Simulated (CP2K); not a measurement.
Runs of CP2K 2026.2 on Sc2C. All rows change the cell; the cell of one of them follows. Symmetry: P-3m1, No. 164, trigonal system. Conventional cell: a = 3.333 Å, b = 3.333 Å, c = 5.650 Å, α = 90.00°, β = 90.00°, γ = 120.00°. Sc (site symmetry 3m) is surrounded by 3 C at 2.28 Å. C (site symmetry -3m) is surrounded by 6 Sc at 2.28 Å. The cell comes from a database or a generator and needn't be the stable form of this composition.

```tsv
cell	gap on the mesh (eV)	pressure (GPa)	largest force (eV/Å)
strain_c = 0	none	-0.7	(a)
strain_c = -0.04	none	3.8	0.55
strain_c = 0.06	none	-6.0	0.96
strain_c = 0.04	none	-4.4	(b)
strain_c = -0.02	none	1.5	0.24
strain_c = 0.02	none	-2.6	0.37
```

Alike in all rows: task single point; level PBE; potentials or basis POTENTIAL_UZH Sc GTH-PBE-q11, C GTH-PBE-q4; TZVP-MOLOPT-PBE-GTH basis; no spin polarisation; k mesh 9 × 9 × 5; smearing fermi-dirac 0.05 eV.

Question: Fill in the values left out.

Answer: (a) 0.07; (b) 0.67.


A gap of «none» marks a metal or a gap under the smearing width.

Cost: 6 timed runs behind this (PBE single point; inputs of 3 atoms) needed 75 to 82 s of wall time each (median 78 s), on one thread of Arm Neoverse V2. Launch command: `OMP_NUM_THREADS=1 cp2k.psmp -i sc2c_scf.inp -o sc2c_scf.out`. The hosts were shared, so the times are rough.
